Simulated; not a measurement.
# CuWO4 (P-1): which magnetic order lies lowest, part 2 of 2

Aim: compare the state of CuWO4 (P-1) with parallel moments with one other state at the same geometry.

DFT PBE+U (U_eff = 4 eV on Cu 3d), scalar-relativistic, plane waves, PAW.

**5. Relaxing the chosen order**

input.yaml

```yaml
crystal:
  lattice:
    - [4.8651824471, 0.0710603633, 0.1294751613]
    - [0.289109076, 4.9242904897, 0.0449355604]
    - [0.9210315745, 0.1937925552, 5.983623678]
  atoms:
    - { symbol: Cu, position: [0.4909827555, 0.7514196004, 0.6528238065], spin: 0.72 }
    - { symbol: Cu, position: [0.5090172445, 0.2485803996, 0.3471761935], spin: -0.72 }
    - { symbol: W, position: [0.0244006588, 0.7423101066, 0.1673117071] }
    - { symbol: W, position: [0.9755993412, 0.2576898934, 0.8326882929] }
    - { symbol: O, position: [0.2448516636, 0.5663214485, 0.3399638078] }
    - { symbol: O, position: [0.7551483364, 0.4336785515, 0.6600361922] }
    - { symbol: O, position: [0.2100463072, 0.5692225989, 0.8775023228] }
    - { symbol: O, position: [0.7899536928, 0.4307774011, 0.1224976772] }
    - { symbol: O, position: [0.734465036, 0.9001294819, 0.3782727141] }
    - { symbol: O, position: [0.265534964, 0.0998705181, 0.6217272859] }
    - { symbol: O, position: [0.788062028, 0.9552287911, 0.9178034602] }
    - { symbol: O, position: [0.211937972, 0.0447712089, 0.0821965398] }
basis:
  ecutwfc: 420
  ecutrho_ratio: 4
kpoints:
  mp_grid: { grid: [4, 4, 4] }
hamiltonian:
  xc: pbe
  hubbard: { sites: [{ species: Cu, l: d, u_eff: 4.0 }] }
scf:
  occupations: { method: gaussian, width: 0.05 }
  lower_state_search: "off"
output:
  forces: true
  stress: true
  eigenvalues: true
  populations: true
magnetization:
  spin_polarized: true
relax:
  f_tol: 0.01
  max_steps: 30
  cell: { stress_tol: 0.05 }
checkpoint:
  read: start.run
  write: ck
  compress: false
  write_wavefunctions: false
  write_every: 100000
```

It reads its starting density from start.run, saved by an earlier run on this cell.

Launch:

```sh
$ dft run input.yaml --threads 8 --pin off --max-ram 22528MiB --backend cpu --events-out ev --progress --plain --runs-dir out
```

Standard output:

```text
Warning: checkpoint.read: spin seed differs: saved e7bad34ac1ea…, current f2e55d184a28…; the loaded state replaces the seed-built initial guess (but the starting_ns of a DFT+U solve that opens without the state's occupation matrices), so the run may converge into the producing seed's basin, or, where the symmetry group that follows from this deck's starting moments and starting_ns does not hold the saved magnetisation, lose that magnetisation at its first build. Where atoms have moved since the state was saved, this difference can also decide whether moments are moved with them. A self-consistent run of this deck without the state starts from its starting moments and, under a DFT+U term, its starting_ns
Warning: RAYON_NUM_THREADS=8 ignored (pool sized by the plan → 8); use --threads N
Cu: projections on atomic orbitals take those of the free atom [Ne] 3s2 3p6 3d10 4s1, of charge +0.00 (hamiltonian.pseudopotentials.projection_atoms); the dataset's partial waves leave at most 2.0e-6 of an orbital's norm unspanned inside its sphere
W: projections on atomic orbitals take those of the free atom [Kr 4d10 4f14] 5s2 5p6 5d4 6s2, of charge +0.00 (hamiltonian.pseudopotentials.projection_atoms); the dataset's partial waves leave at most 6.5e-5 of an orbital's norm unspanned inside its sphere
O: projections on atomic orbitals take those of the free atom [He] 2s2 2p4, of charge +0.00 (hamiltonian.pseudopotentials.projection_atoms); the dataset's partial waves leave at most 1.9e-8 of an orbital's norm unspanned inside its sphere
Engine: dft, x86_64-unknown-linux-gnu
Pseudopotentials: kind: paw
Pseudopotential: Cu, paw, valence charge 19, recommended cutoff 420 eV (normal), Cu.paw
Pseudopotential: W, paw, valence charge 14, recommended cutoff 420 eV (normal), W.paw
Pseudopotential: O, paw, valence charge 6, recommended cutoff 420 eV (normal), O.paw
Functional definition: PBE
  parameter kappa = 0.804
  parameter beta = 0.06672455060314922
  exchange = pbe_x(kappa = kappa, mu = beta*pi^2/3)
  correlation = pbe_c(beta = beta)
Crystal: 12 atoms, lattice volume = 142.611 Å³
Basis set: ecut = 420 eV, 2777 PW (Γ), exchange–correlation on 72×72×90 points (8 copies of the dense FFT grid, shifted against one another)
Bands: 70, of which v1, the nominal top of the filled ones, is band 57 counted from 1 (56 counted from 0)
Symmetry: 1 space group operations
Space group: P1 (ITA 1), of the structure as read, at distance tolerance 5.2e-5 Å
Magnetic group: BNS 2.6 (UNI 6), of the structure as read, at distance tolerance 5.2e-5 Å
k-points: 36 of 64 (time reversal used)
Non-local potential: Cu, projectors of the file, l = 0: 3, l = 1: 2, l = 2: 3, l = 3: 1
Non-local potential: W, projectors of the file, l = 0: 3, l = 1: 2, l = 2: 2, l = 3: 1
Non-local potential: O, projectors of the file, l = 0: 2, l = 1: 2, l = 2: 1
PAW form: soft (Blöchl's): semilocal exchange-correlation on the pseudo side does not see the compensation charge
PAW one-centre angular grid: Cu, 590 points (default); XC on 64 Gauss nodes
PAW one-centre angular grid: W, 590 points (default); XC on 64 Gauss nodes
PAW one-centre angular grid: O, 110 points (default); XC on 64 Gauss nodes
Initial density: read from a saved state, or passed on in memory by an earlier SCF of this step, an earlier step, the calling program or the single point that the run made first
Starting moments: Σ|m| = 1.44 μB on 2 of 12 sites; this step starts from the density that it was given
Initial wavefunctions: pseudopotential atomic-orbital guess
Functional: x = pbe(κ = 0.804, μ = 0.2195149727645171), c = pbe(β = 0.06672455060314922)
iter 1 solved again at ethr=1.17e-7 eV; its pass at ethr=3.10e-3 eV (dr2=1.34e-4 eV) is discarded
SCF iter   1: F=—  HF=-38557.454053 eV  |F-HF|=—  |Δ(HF+E_count)|=         —  Δρ=3.09e-6 (↑2.92e-6 ↓3.09e-6)  dr2=1.46e-8  dr2_m=2.53e-9  M=0.000 μB ∫|m|=1.837 μB  β_m=0.30  ethr=1.17e-7  ⟨swp⟩=3.6  Hψ=32314  notcnv=0
eigensolver tolerance schedule: the retry pair's looser diagonalisation over-reported the residual by 9150.60 of it (diagonalisation noise at 0.53 of the residual, at the tolerance the schedule requests for it); recorded, not acted on — ethr = c·dr2/N_el stays at c = 1.0e-1
preconditioner: auto → Resta (q_TF=auto, 2.628 Å⁻¹)  ε∞=7.1  [insulator: Δε(μ)=1.371 eV  Ē_g=11.361 eV  σ=0.050 eV  W_gap=1.00  n_scr=38 (ndim 8)  ℏωp=28.2 eV  f_vac=0.081  D(μ)=0.00/eV (n_scr^D=0)  ε∞_Penn≈7.1]
spin=Collinear: Resta preconditioning applied to the charge; magnetization (m = ρ↑ − ρ↓) channel mixes plain (no charge-response kernel on spin).
SCF iter   2: F=—  HF=-38557.454056 eV  |F-HF|=—  |Δ(HF+E_count)|=   3.22e-6  Δρ=1.81e-6 (↑1.81e-6 ↓1.80e-6)  dr2=5.09e-9  dr2_m=1.25e-9  M=0.000 μB ∫|m|=1.837 μB  β_m=0.48  ethr=1.28e-11  ⟨swp⟩=8.5  Hψ=22098  notcnv=0
SCF iter   3: F=-38557.454056 eV  HF=-38557.454056 eV  |F-HF|=3.38e-9  |Δ(HF+E_count)|=   6.30e-9  Δρ=1.28e-6 (↑1.27e-6 ↓1.28e-6)  dr2=2.22e-9  dr2_m=7.55e-10  M=0.000 μB ∫|m|=1.837 μB  ethr=4.46e-12  ⟨swp⟩=1.0  Hψ=14430  notcnv=0
SCF 1 converged in 3 iterations: F = -38557.454056 eV  dr2 = 2.22e-9
relax step   1: F+E_penalty+E_count = -38557.45405617 eV  Δ(F+E_penalty+E_count) = +0.000e0 eV  max|allowed force component| = 8.483e-2 eV/Å  Δτ_max = 0.0000 Å  P = -0.014 GPa  Ω = 142.611 Å³  (3 SCF iters, dr2 threshold 1.00e-7 eV, accepted)
[... from here on, the SCF cycles and remarks between the steps are left out ...]
relax step   2: F+E_penalty+E_count = -38557.45503232 eV  Δ(F+E_penalty+E_count) = -9.762e-4 eV  max|allowed force component| = 5.378e-2 eV/Å  Δτ_max = 0.0055 Å  P = -0.014 GPa  Ω = 142.669 Å³  energy of the carried Pulay correction = -2.604e-4 eV  (7 SCF iters, dr2 threshold 4.50e-7 eV, accepted)
relax step   3: F+E_penalty+E_count = -38557.45506164 eV  Δ(F+E_penalty+E_count) = -2.933e-5 eV  max|allowed force component| = 2.297e-2 eV/Å  Δτ_max = 0.0035 Å  P = -0.010 GPa  Ω = 142.756 Å³  energy of the carried Pulay correction = -6.469e-4 eV  (6 SCF iters, dr2 threshold 1.81e-7 eV, accepted)
relax step   4: F+E_penalty+E_count = -38557.45485848 eV  Δ(F+E_penalty+E_count) = +2.032e-4 eV  max|allowed force component| = 1.142e-2 eV/Å  Δτ_max = 0.0025 Å  P = -0.001 GPa  Ω = 142.824 Å³  energy of the carried Pulay correction = -9.491e-4 eV  (7 SCF iters, dr2 threshold 3.30e-8 eV, accepted)
relax step   5: F+E_penalty+E_count = -38557.45468812 eV  Δ(F+E_penalty+E_count) = +1.704e-4 eV  max|allowed force component| = 2.142e-2 eV/Å  Δτ_max = 0.0017 Å  P = +0.028 GPa  Ω = 142.859 Å³  energy of the carried Pulay correction = -1.105e-3 eV  (9 SCF iters, dr2 threshold 8.15e-9 eV, rejected (line search))
relax step   6: F+E_penalty+E_count = -38557.45474689 eV  Δ(F+E_penalty+E_count) = +1.116e-4 eV  max|allowed force component| = 1.469e-3 eV/Å  Δτ_max = 0.0008 Å  P = -0.006 GPa  Ω = 142.853 Å³  energy of the carried Pulay correction = -1.074e-3 eV  (10 SCF iters, accepted)
relax step   7: F+E_penalty+E_count = -38557.45593569 eV  Δ(F+E_penalty+E_count) = -1.189e-3 eV  max|allowed force component| = 1.475e-3 eV/Å  Δτ_max = 0.0000 Å  P = +0.007 GPa  Ω = 142.853 Å³  stress off target by 4.07e-2 GPa  SCF on the basis re-selected at this cell (its energy is not comparable with the rows above)  (6 SCF iters)
basis re-selected at this cell: Δ(F+E_penalty+E_count) = -1.189e-3 eV, ΔP = +0.014 GPa vs the last step (what re-selecting the basis moved, of the pressure what is left beyond the Pulay correction that the steps carried, after the strain that the cell walked since its last selection, with what the two solves' SCF thresholds leave and, on support functions, any second-order correction that the steps lacked; it is no measure of the basis error at this ecutwfc). This SCF's stress stands 4.07e-2 GPa from its target on what of the cell is left free (relax.cell.stress_tol is 5.00e-2 GPa) and its largest allowed force component is 1.47e-3 eV/Å (relax.f_tol is 1.00e-2 eV/Å): within both
SCF converged after 6 iterations
Magnetization: 0.0000 μB (57.0000 up, 57.0000 down)
Absolute magnetization: 1.8156 μB (∫|ρ↑−ρ↓|, with the PAW one-centre terms)
Spin contamination: 0.9590 ħ² per cell (⟨S²⟩ above its minimum at these occupations)
Per-site moments (μB) at R_I (Å): [(0.6497355893488411, 0.8050858685127923), (-0.6497355970475932, 0.8050858713265834), (-0.004575983103977473, 0.7346942383930098), (0.004575984345739817, 0.7346942410064031), (-0.04442003089441301, 0.7346942383930098), (0.044420037464114714, 0.7346942410064031), (0.049977733218460225, 0.8146712522350641), (-0.0499777204656584, 0.814671252406655), (-0.004400428576538317, 0.7740729375759439), (0.004400435867963171, 0.7740729377914183), (-0.0014684903947622177, 0.746579517575854), (0.0014684897114957403, 0.7465795161839587)]
Free energy (F): -38557.455936 eV
Harris-Foulkes:  -38557.455936 eV  (|F-HF|=1.60e-10)
Internal energy: -38557.455936 eV  (E = F + TS)
E sigma→0 (E₀):  -38557.455936 eV
Fermi energy:    8.711791 eV
--- Per-component energies (eV) ---
  E_band       = -1579.172452
  E_kinetic    = 2877.846008
  E_local      = -15660.430409  (includes V_loc(G=0)·N_el)
  E_nonlocal   = 1160.466718
  E_hartree    = 6476.045710
  E_xc         = -1292.787841
  E_vxc        = -1447.437942  (∫ρ·V_xc dr)
  E_hubbard    = 1.208144  (on-site DFT+U / exact-exchange correction)
  E_vhub       = -34.800105  (the Hubbard potential's part of the band-sum identity)
  E_paw        = -21708.730977  (= ΣΔE_a)
  E_vpaw       = -1426.928289  (= ΣTr[D̂ρ^β])
  E_aug_tail   = 0.020145  (compensation charges beyond the density's cutoff)
  E_ewald      = -10411.093434
  E_smearing   = -0.000000  (= −TS)
  E_closure    = 0.000000  (closes the sum)
  Σ components = -38557.455936   (vs F -38557.455936, Δ=0.00e0)
--- Forces (eV/Å), atoms counted from 1 ---
  atom   1  Cu    -0.00083416     0.00040625    -0.00048720
  atom   2  Cu     0.00083409    -0.00040617     0.00048720
  atom   3  W      0.00010457    -0.00084568     0.00038008
  atom   4  W     -0.00010462     0.00084566    -0.00038015
  atom   5  O     -0.00116457    -0.00020392    -0.00147463
  atom   6  O      0.00116467     0.00020384     0.00147473
  atom   7  O     -0.00071551    -0.00032230     0.00077548
  atom   8  O      0.00071548     0.00032218    -0.00077547
  atom   9  O      0.00029060    -0.00018428     0.00003008
  atom  10  O     -0.00029060     0.00018429    -0.00003005
  atom  11  O     -0.00025211     0.00056009     0.00025982
  atom  12  O      0.00025215    -0.00055998    -0.00025988
  max |Σ_I F_I| component: 8.06e-9 eV/Å
--- Stress (GPa, compression-positive) ---
        0.012743       0.009694       0.027262
        0.009694      -0.003947      -0.003053
        0.027261      -0.003052       0.013026
  P = ⅓ Tr σ = 0.0073 GPa (0.073 kbar)
--- Band table (eV; the first three rows and the last of 72) ---
  k-point 0 ↑: bands = ["-103.8398", "-102.9649", "-66.1545", "-66.1452", "-61.6441", "-61.6020", "-60.5196", "-60.4953", "-60.3195", "-60.0125", "-30.5971", "-30.4865", "-30.4716", "-30.4259", "-30.4023", "-30.3632", "-10.1648", "-9.0003", "-8.8974", "-8.8777", "-8.8082", "-8.6526", "-8.3077", "-8.1119", "1.9142", "2.0887", "2.2769", "2.7866", "2.8292", "3.1002", "3.3348", "3.8420", "3.9460", "4.1705", "4.2109", "4.3520", "4.4053", "4.5755", "4.7634", "4.9640", "5.1257", "5.3549", "5.4178", "5.6227", "5.8660", "5.9893", "6.2100", "6.2916", "6.4253", "6.5767", "6.7304", "7.0818", "7.2739", "7.3209", "7.6461", "7.7280", "7.7814", "9.3942", "11.5811", "11.7536", "11.9363", "12.3605", "12.5278", "12.8302", "13.6517", "15.4764", "15.7931", "16.1475", "16.5223", "17.5565"]
[... 3 lines left out ...]
Occupation matrices written to <dir>
--- Relaxed structure (6 steps of the walk, 5 accepted, 1 SCFs on fresh bases) ---
  F+E_penalty+E_count = -38557.45593569 eV   max|allowed force component| = 1.475e-3 eV/Å   (the final SCF, on the basis selected at the relaxed cell)
  cell:  # Å, volume = 142.8526 Å³
    - [4.8678741689903475, 0.07447190061763408, 0.1385606645079397]
    - [0.2927579323647226, 4.924345010335533, 0.04670916685164116]
    - [0.9325778191774879, 0.19587111697864676, 5.992754643387201]
  atoms:
    - { symbol: Cu, position: [0.4911872943470109, 0.7497475976399393, 0.6537651286058613] }
    - { symbol: Cu, position: [0.5088127092388743, 0.25025240261675225, 0.34623487351681925] }
    - { symbol: W, position: [0.024065428584457087, 0.7426559202447507, 0.16760532918466964] }
    - { symbol: W, position: [0.9759345708729382, 0.25734407958369104, 0.83239467082574] }
    - { symbol: O, position: [0.24390350550307627, 0.5663917121336469, 0.3399191871489735] }
    - { symbol: O, position: [0.7560964939728358, 0.4336082859463956, 0.6600808104177589] }
    - { symbol: O, position: [0.2090149051020533, 0.5693208612366552, 0.8771608207379085] }
    - { symbol: O, position: [0.7909850936034596, 0.4306791405228106, 0.12283917791041846] }
    - { symbol: O, position: [0.7333142606317267, 0.9005765950279843, 0.37818248091071877] }
    - { symbol: O, position: [0.26668574013377233, 0.09942340498307337, 0.6218175199588049] }
    - { symbol: O, position: [0.7879058516368778, 0.9558179940784399, 0.9186817757147362] }
    - { symbol: O, position: [0.21209414637291857, 0.04418200598586063, 0.08131822506759137] }
--- Löwdin populations: 12 sites ---
  site symbol       q [e]    m [muB]
     0     Cu     17.8053     0.6020
     1     Cu     17.8053    -0.6020
     2      W     12.1642    -0.0084
     3      W     12.1642     0.0084
     4      O      6.6306    -0.0596
     5      O      6.6306     0.0596
     6      O      6.7602     0.0655
     7      O      6.7602    -0.0655
     8      O      6.7492    -0.0081
     9      O      6.7492     0.0081
    10      O      6.6173    -0.0008
    11      O      6.6173     0.0008
  spilling = 0.004793 (of n_electrons = 114.000000)
```

Wall time 34 s (8 threads of Intel Xeon 6975P-C (Granite Rapids), shared host); peak memory 1.2 GiB.

The steps of the relaxation:

```
step  energy from step 1 (meV/atom)  largest force component (eV/Å)  pressure (GPa)  volume (Å³/atom)
   1                            0.0                           0.085           -0.01            11.884
   2                           -0.1                           0.054           -0.01            11.889
   3                           -0.1                           0.023           -0.01            11.896
   4                           -0.1                           0.011            0.00            11.902
   5                           -0.1                           0.021            0.03            11.905
   6                           -0.1                           0.001           -0.01            11.904
   7                           -0.2                           0.001            0.01            11.904
```

Step 1 is the start. Step 5 was tried and not accepted. Step 7 repeats the geometry before it on a plane-wave basis chosen anew for the final cell, which shifts the energy by -0.1 meV/atom.

Read off: volume 11.904 Å³/atom, pressure 0.01 GPa, mesh gap 1.36 eV, moments in the atoms' spheres Cu 0.65, -0.65 μB.

**6. Outcome**

What follows sums up all 2 parts.

| quantity | value |
| --- | --- |
| orders tried | 2 |
| lowest | antiferromagnetic, in the cell as typed |
| largest moment there | 0.65 μB |
| next above it | ferromagnetic, 2.4 meV/atom |
| volume in the chosen order | 11.90 Å³/atom at 0.01 GPa |

In words: Of the orders that kept their pattern, the lowest is: antiferromagnetic, in the cell as typed. The next lies 2.4 meV/atom higher, too close to settle here. Only these orders were tried, at zero temperature; the one found in experiment may not be among them. Open d and f shells can converge to several self-consistent states; these numbers belong to the ones reached here. Spin–orbit coupling is left out, though the cell holds W; in elements this heavy it can shift levels and gaps by tenths of an eV.
